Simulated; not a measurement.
# Mg3Zn (I4/mmm): convergence with k mesh

Aim: find how far k mesh must go before the results for Mg3Zn settle, at r2SCAN. This setting moves, with any that are tied to it; all else stays.

All numbers are computed with an electronic-structure code; they aren't measurements. Logs are shortened: lines on timing, memory, paths and dates and some standing lists are left out, and cuts for length are marked.

### Step 1. The structure

The structure is tetragonal, space group I4/mmm (No. 139). The conventional cell has a = 4.294 Å, b = 4.294 Å, c = 8.570 Å, α = 90.00°, β = 90.00°, γ = 90.00°. Zn (site symmetry 4/mmm) has 12 Mg at 3.03 to 3.04 Å as nearest neighbours. Mg (site symmetry -4m2) is surrounded by 4 Zn at 3.03 Å and 8 Mg at 3.03 to 3.04 Å. Mg (site symmetry 4/mmm) has 8 Mg at 3.03 Å and 4 Zn at 3.04 Å as nearest neighbours.

The cell comes from a database or a generator and needn't be the stable form of this composition.

### Step 2. With k mesh 3 × 3 × 3

The input, input.yaml:

```yaml
crystal:
  lattice:
    - [-2.14723997, 2.14723997, 4.28481509]
    - [2.14723997, -2.14723997, 4.28481509]
    - [2.14723997, 2.14723997, -4.28481509]
  atoms:
    - { symbol: Zn, position: [0.0, 0.0, 0.0] }
    - { symbol: Mg, position: [0.75, 0.25, 0.5] }
    - { symbol: Mg, position: [0.25, 0.75, 0.5] }
    - { symbol: Mg, position: [0.5, 0.5, 0.0] }
hamiltonian:
  xc: r2scan
  pseudopotentials: { kind: nc, source: spms }
kpoints:
  mp_grid: { grid: [3, 3, 3] }
scf:
  occupations: { method: gaussian, width: 0.1 }
output:
  forces: true
  stress: true
  eigenvalues: true
```

Potentials or basis: SPMS NC.

Command:

```bash
$ dft run input.yaml --threads 2 --pin off --max-ram 5632MiB --backend cpu --events-out ev --progress --plain --runs-dir out
```

The program printed:

```text
Warning: hamiltonian.xc reads the kinetic-energy density τ on the library's norm-conserving files, and those of Zn, Mg were made for PBE. This build holds files of Zn, Mg that were made for r²SCAN, which a deck under this functional can read where it names no table (hamiltonian.pseudopotentials.accuracy or source), types no xc_functional and has no exact exchange, max_exx_coeff or level of output.embedding that keeps them out. To compare such runs, type hamiltonian.pseudopotentials: {kind: paw, frozen_core: stored} on both or, where PAW refuses one, {kind: nc, accuracy: standard}
Warning: RAYON_NUM_THREADS=2 ignored (pool sized by the plan → 2); use --threads N
Engine: dft, aarch64-unknown-linux-gnu
Pseudopotentials: kind: nc
Pseudopotential: Zn, nc, valence charge 20, recommended cutoff 816.3415873796399 eV (normal), Zn.nc.paw
Pseudopotential: Mg, nc, valence charge 10, recommended cutoff 761.918814887664 eV (normal), Mg.nc.paw
Functional definition: r2SCAN
  parameter k0 = 0.174
  parameter k1 = 0.065
  parameter a1 = 4.9479
  exchange = r2scan_x(k0 = k0, k1 = k1, a1 = a1)
  correlation = r2scan_c
Crystal: 4 atoms, lattice volume = 79.023 Å³
Basis set: ecut = 816.3415873796399 eV, 4179 PW (Γ), exchange–correlation on 200×200×200 points (64 copies of the dense FFT grid, shifted against one another)
Bands: 30, of which v1, the nominal top of the filled ones, is band 25 counted from 1 (24 counted from 0)
Symmetry: 16 space group operations
Space group: I4/mmm (ITA 139), of the structure as read, at distance tolerance 4.3e-5 Å
k-points: 6 of 27
Non-local potential: Zn, projectors of the file, l = 0: 2, l = 1: 2, l = 2: 2
Non-local potential: Mg, projectors of the file, l = 0: 2, l = 1: 2
Initial density: superposition of atomic densities (chi_scale 0.1, normalization cell, long waves kept (reshape's long-wave potential 0.00 eV rms))
Initial wavefunctions: pseudopotential atomic-orbital guess
Functional: x = r2scan, c = r2scan; τ floored in thin density (d = 2e-4 eV/Å³)
SCF iter   1: F=—  HF=-9958.551272 eV  |F-HF|=—  |Δ(HF+E_count)|=         —  Δρ=4.97e-2  dr2=2.31e0  dr2_τ=2.22e0  ethr=3.10e-3  ⟨swp⟩=6.5  Hψ=805  notcnv=0
preconditioner: auto → none  [insulator: Δε(μ)=0.537 eV  Ē_g=7.679 eV  σ=0.100 eV  W_gap=0.50  n_scr=14 (ndim 8)  ℏωp=17.7 eV  f_vac=0.000  D(μ)=1.72/eV (n_scr^D=10)  ε∞_Penn≈6.3]
SCF iter   2: F=—  HF=-9958.127055 eV  |F-HF|=—  |Δ(HF+E_count)|=   4.24e-1  Δρ=2.64e-2  dr2=3.35e-1  dr2_τ=4.73e0  ethr=3.10e-3  ⟨swp⟩=3.0  Hψ=421  notcnv=0  defer=6
SCF iter   3: F=—  HF=-9958.049678 eV  |F-HF|=—  |Δ(HF+E_count)|=   7.74e-2  Δρ=9.76e-3  dr2=2.96e-2  dr2_τ=3.67e-2  ethr=6.70e-4  ⟨swp⟩=2.3  Hψ=308  notcnv=0  defer=5
SCF iter   4: F=—  HF=-9958.066611 eV  |F-HF|=—  |Δ(HF+E_count)|=   1.69e-2  Δρ=2.10e-3  dr2=3.22e-3  dr2_τ=7.88e-3  ethr=5.92e-5  ⟨swp⟩=2.0  Hψ=403  notcnv=0  defer=5
SCF iter   5: F=—  HF=-9958.065521 eV  |F-HF|=—  |Δ(HF+E_count)|=   1.09e-3  Δρ=1.13e-4  dr2=1.37e-5  dr2_τ=6.04e-5  ethr=6.44e-6  ⟨swp⟩=2.0  Hψ=302  notcnv=0  defer=5
SCF iter   6: F=—  HF=-9958.065370 eV  |F-HF|=—  |Δ(HF+E_count)|=   1.51e-4  Δρ=4.01e-5  dr2=6.60e-7  dr2_τ=1.05e-6  ethr=2.73e-8  ⟨swp⟩=2.0  Hψ=225  notcnv=0  defer=5
SCF iter   7: F=—  HF=-9958.065370 eV  |F-HF|=—  |Δ(HF+E_count)|=   1.93e-7  Δρ=8.72e-6  dr2=5.46e-8  dr2_τ=1.07e-7  ethr=2.00e-10  ⟨swp⟩=10.7  Hψ=1049  notcnv=0
SCF iter   8: F=-9958.065370 eV  HF=-9958.065370 eV  |F-HF|=7.46e-11  |Δ(HF+E_count)|=   7.54e-9  Δρ=1.08e-6  dr2=5.17e-10  dr2_τ=1.95e-9  ethr=1.09e-10  ⟨swp⟩=4.5  Hψ=563  notcnv=0
SCF 1 converged in 8 iterations: F = -9958.065370 eV  dr2 = 5.17e-10
SCF converged after 8 iterations
Free energy (F): -9958.065370 eV
Harris-Foulkes:  -9958.065370 eV  (|F-HF|=7.46e-11)
Internal energy: -9958.052326 eV  (E = F + TS)
E sigma→0 (E₀):  -9958.058848 eV
Entropy (-TS):   -0.013044 eV (-3.261 meV/atom)
Fermi energy:    8.253244 eV
--- Per-component energies (eV) ---
  E_band       = -1714.495937
  E_kinetic    = 4398.829527
  E_local      = -9190.537342  (includes V_loc(G=0)·N_el)
  E_nonlocal   = -2379.946743
  E_hartree    = 3478.696902
  E_xc         = -1168.515305
  E_vxc        = -1627.000572  (∫ρ·V_xc dr)
  E_vtau       = 126.764164  (kinetic-family band-sum trace: ∫τ·v_τ [+ j·A + Jᵃ·Aᵃ] dr)
  E_ewald      = -5096.579365
  E_smearing   = -0.013044  (= −TS)
  E_closure    = -0.000000  (closes the sum)
  Σ components = -9958.065370   (vs F -9958.065370, Δ=0.00e0)
--- Forces (eV/Å), atoms counted from 1 ---
  atom   1  Zn     0.00000000     0.00000000     0.00000000
  atom   2  Mg     0.00000000     0.00000000     0.00000000
  atom   3  Mg    -0.00000000    -0.00000000    -0.00000000
  atom   4  Mg     0.00000000     0.00000000     0.00000000
  max |Σ_I F_I| component: 5.20e-18 eV/Å
--- Stress (GPa, compression-positive) ---
       -1.485629      -0.000000       0.000000
       -0.000000      -1.485629      -0.000000
        0.000000      -0.000000       7.009619
  P = ⅓ Tr σ = 1.3461 GPa (13.461 kbar)
--- Band table (eV; the first three rows and the last of 6) ---
  k-point 0: bands = ["-122.6966", "-74.8130", "-74.8130", "-74.7837", "-70.9729", "-70.8745", "-70.8705", "-35.7894", "-35.7866", "-35.7866", "-35.7016", "-35.7016", "-35.6835", "-35.6817", "-35.6734", "-35.6734", "-0.0719", "0.7482", "0.8058", "0.8058", "0.8063", "0.8067", "8.0158", "9.0833", "9.6996", "9.6996", "10.2577", "10.5716", "10.5716", "11.4031"]
  k-point 1: bands = ["-122.6966", "-74.8130", "-74.8130", "-74.7837", "-70.9728", "-70.8730", "-70.8720", "-35.7890", "-35.7885", "-35.7865", "-35.7017", "-35.6971", "-35.6839", "-35.6819", "-35.6789", "-35.6719", "0.7229", "0.7645", "0.8016", "0.8290", "0.8411", "1.8713", "6.4288", "6.6411", "6.6906", "7.9906", "8.1897", "9.9090", "11.6291", "15.3759"]
  k-point 2: bands = ["-122.6966", "-74.8130", "-74.8130", "-74.7837", "-70.9728", "-70.8735", "-70.8715", "-35.7887", "-35.7873", "-35.7869", "-35.6944", "-35.6941", "-35.6844", "-35.6822", "-35.6806", "-35.6803", "0.7207", "0.7709", "0.7850", "0.8187", "0.8398", "1.1814", "4.7924", "7.0239", "7.7062", "9.7818", "11.3083", "11.9987", "12.5311", "12.7474"]
  k-point 5: bands = ["-122.6966", "-74.8130", "-74.8130", "-74.7837", "-70.9728", "-70.8735", "-70.8715", "-35.7880", "-35.7873", "-35.7868", "-35.6946", "-35.6934", "-35.6852", "-35.6826", "-35.6808", "-35.6801", "0.7546", "0.7678", "0.7869", "0.8241", "0.8261", "2.6114", "3.5575", "4.0669", "8.9091", "10.2813", "11.7435", "13.1816", "13.7032", "13.8315"]
```

It took 3.5 s on 2 threads of Arm Neoverse V2, shared host; peak memory 0.68 GiB.

What came out:

- Free energy: -9958.0654 eV
- Pressure: 1.3 GPa
- Band gap on the k mesh: none (metal or under the smearing width)

### Step 3. With k mesh 4 × 4 × 4

Edit input.yaml of step 2 so:

```diff
@@ -14,3 +14,3 @@
 kpoints:
-  mp_grid: { grid: [3, 3, 3] }
+  mp_grid: { grid: [4, 4, 4] }
 scf:
```

Potentials or basis: SPMS NC.

Command:

```bash
$ dft run input.yaml --threads 2 --pin off --max-ram 5632MiB --backend cpu --events-out ev --progress --plain --runs-dir out
```

It took 5.2 s on 2 threads of Arm Neoverse V2, shared host; peak memory 0.71 GiB.

What came out:

| Item | Value |
| --- | --- |
| Free energy | -9958.0603 eV |
| Pressure | 1.3 GPa |
| Band gap on the k mesh | none (metal or under the smearing width) |

### Step 4. With k mesh 5 × 5 × 5

Edit input.yaml of step 3 so:

```diff
@@ -14,3 +14,3 @@
 kpoints:
-  mp_grid: { grid: [4, 4, 4] }
+  mp_grid: { grid: [5, 5, 5] }
 scf:
```

Command:

```bash
$ dft run input.yaml --threads 2 --pin off --max-ram 5632MiB --backend cpu --events-out ev --progress --plain --runs-dir out
```

Wall time 6.1 s (2 threads of Arm Neoverse V2, shared host); peak memory 0.73 GiB.

Results:

```yaml
Free_energy: -9958.0157 eV
Pressure: 1.2 GPa
Band_gap_on_the_k_mesh: none (metal or under the smearing width)
```

### Step 5. With k mesh 6 × 6 × 6

Edit input.yaml of step 4 so:

```diff
@@ -14,3 +14,3 @@
 kpoints:
-  mp_grid: { grid: [5, 5, 5] }
+  mp_grid: { grid: [6, 6, 6] }
 scf:
```

Command:

```bash
$ dft run input.yaml --threads 2 --pin off --max-ram 5632MiB --backend cpu --events-out ev --progress --plain --runs-dir out
```

Run time: 9.4 s. Hardware: 2 threads of Arm Neoverse V2, shared host; peak memory 0.79 GiB.

Results:

```yaml
Free_energy: -9957.9891 eV
Pressure: 1.2 GPa
Band_gap_on_the_k_mesh: none (metal or under the smearing width)
```

### Step 6. With k mesh 8 × 8 × 8

Edit input.yaml of step 5 so:

```diff
@@ -14,3 +14,3 @@
 kpoints:
-  mp_grid: { grid: [6, 6, 6] }
+  mp_grid: { grid: [8, 8, 8] }
 scf:
```

Potentials or basis: SPMS NC.

Command:

```bash
$ dft run input.yaml --threads 2 --pin off --max-ram 5632MiB --backend cpu --events-out ev --progress --plain --runs-dir out
```

Run time: 16 s. Hardware: 2 threads of Arm Neoverse V2, shared host; peak memory 0.86 GiB.

The run converged. Its results:

```
Free energy            : -9958.0133 eV
Pressure               : 1.1 GPa
Band gap on the k mesh : none (metal or under the smearing width)
```

### Step 7. With k mesh 10 × 10 × 10

Edit input.yaml of step 6 so:

```diff
@@ -14,3 +14,3 @@
 kpoints:
-  mp_grid: { grid: [8, 8, 8] }
+  mp_grid: { grid: [10, 10, 10] }
 scf:
```

Command:

```bash
$ dft run input.yaml --threads 2 --pin off --max-ram 5632MiB --backend cpu --events-out ev --progress --plain --runs-dir out
```

It took 26 s on 2 threads of Arm Neoverse V2, shared host; peak memory 0.96 GiB.

The run converged. Its results:

| Quantity | Value |
| --- | --- |
| Free energy | -9958.0001 eV |
| Pressure | 1.2 GPa |
| Band gap on the k mesh | none (metal or under the smearing width) |

### Step 8. With k mesh 12 × 12 × 12

Edit input.yaml of step 7 so:

```diff
@@ -14,3 +14,3 @@
 kpoints:
-  mp_grid: { grid: [10, 10, 10] }
+  mp_grid: { grid: [12, 12, 12] }
 scf:
```

Command:

```bash
$ dft run input.yaml --threads 2 --pin off --max-ram 5632MiB --backend cpu --events-out ev --progress --plain --runs-dir out
```

Wall time 40 s (2 threads of Arm Neoverse V2, shared host); peak memory 1.1 GiB.

Results (log left out):

* Free energy: -9957.9997 eV
* Pressure: 1.2 GPa
* Band gap on the k mesh: none (metal or under the smearing width)

### Step 9. With k mesh 14 × 14 × 14

Edit input.yaml of step 8 so:

```diff
@@ -14,3 +14,3 @@
 kpoints:
-  mp_grid: { grid: [12, 12, 12] }
+  mp_grid: { grid: [14, 14, 14] }
 scf:
```

Potentials or basis: SPMS NC.

Command:

```bash
$ dft run input.yaml --threads 2 --pin off --max-ram 5632MiB --backend cpu --events-out ev --progress --plain --runs-dir out
```

It took 60 s on 2 threads of Arm Neoverse V2, shared host; peak memory 1.3 GiB.

It converged, with:

* Free energy: -9958.0031 eV
* Pressure: 1.2 GPa
* Band gap on the k mesh: none (metal or under the smearing width)

### Step 10. Result

| k mesh | energy less the tightest run, at zero smearing (meV/atom) | pressure (GPa) | SCF cycles | CPU time (s) | peak memory (GiB) |
| --- | --- | --- | --- | --- | --- |
| 3 × 3 × 3 | -14.80 | 1.35 | 8 | 6.7 | 0.68 |
| 4 × 4 × 4 | -13.96 | 1.26 | 8 | 10 | 0.71 |
| 5 × 5 × 5 | -2.87 | 1.23 | 8 | 12 | 0.73 |
| 6 × 6 × 6 | 3.15 | 1.15 | 8 | 19 | 0.79 |
| 8 × 8 × 8 | -2.71 | 1.13 | 8 | 31 | 0.86 |
| 10 × 10 × 10 | 0.98 | 1.20 | 8 | 51 | 0.96 |
| 12 × 12 × 12 | 0.64 | 1.21 | 8 | 80 | 1.1 |
| 14 × 14 × 14 | 0.00 | 1.20 | 8 | 120 | 1.3 |

Against the tightest run, the energy stays within 1 meV/atom from 10 × 10 × 10 on; the pressure stays within 0.1 GPa from 4 × 4 × 4 on. Meshes of other sizes hit other points, so gaps and Fermi surfaces needn't settle smoothly. The tightest run that finished is the yardstick and may itself not be fully converged.

Caveats: the meta-GGA runs on potentials made for a GGA; the potentials were made for another functional, which shifts forces and pressure.
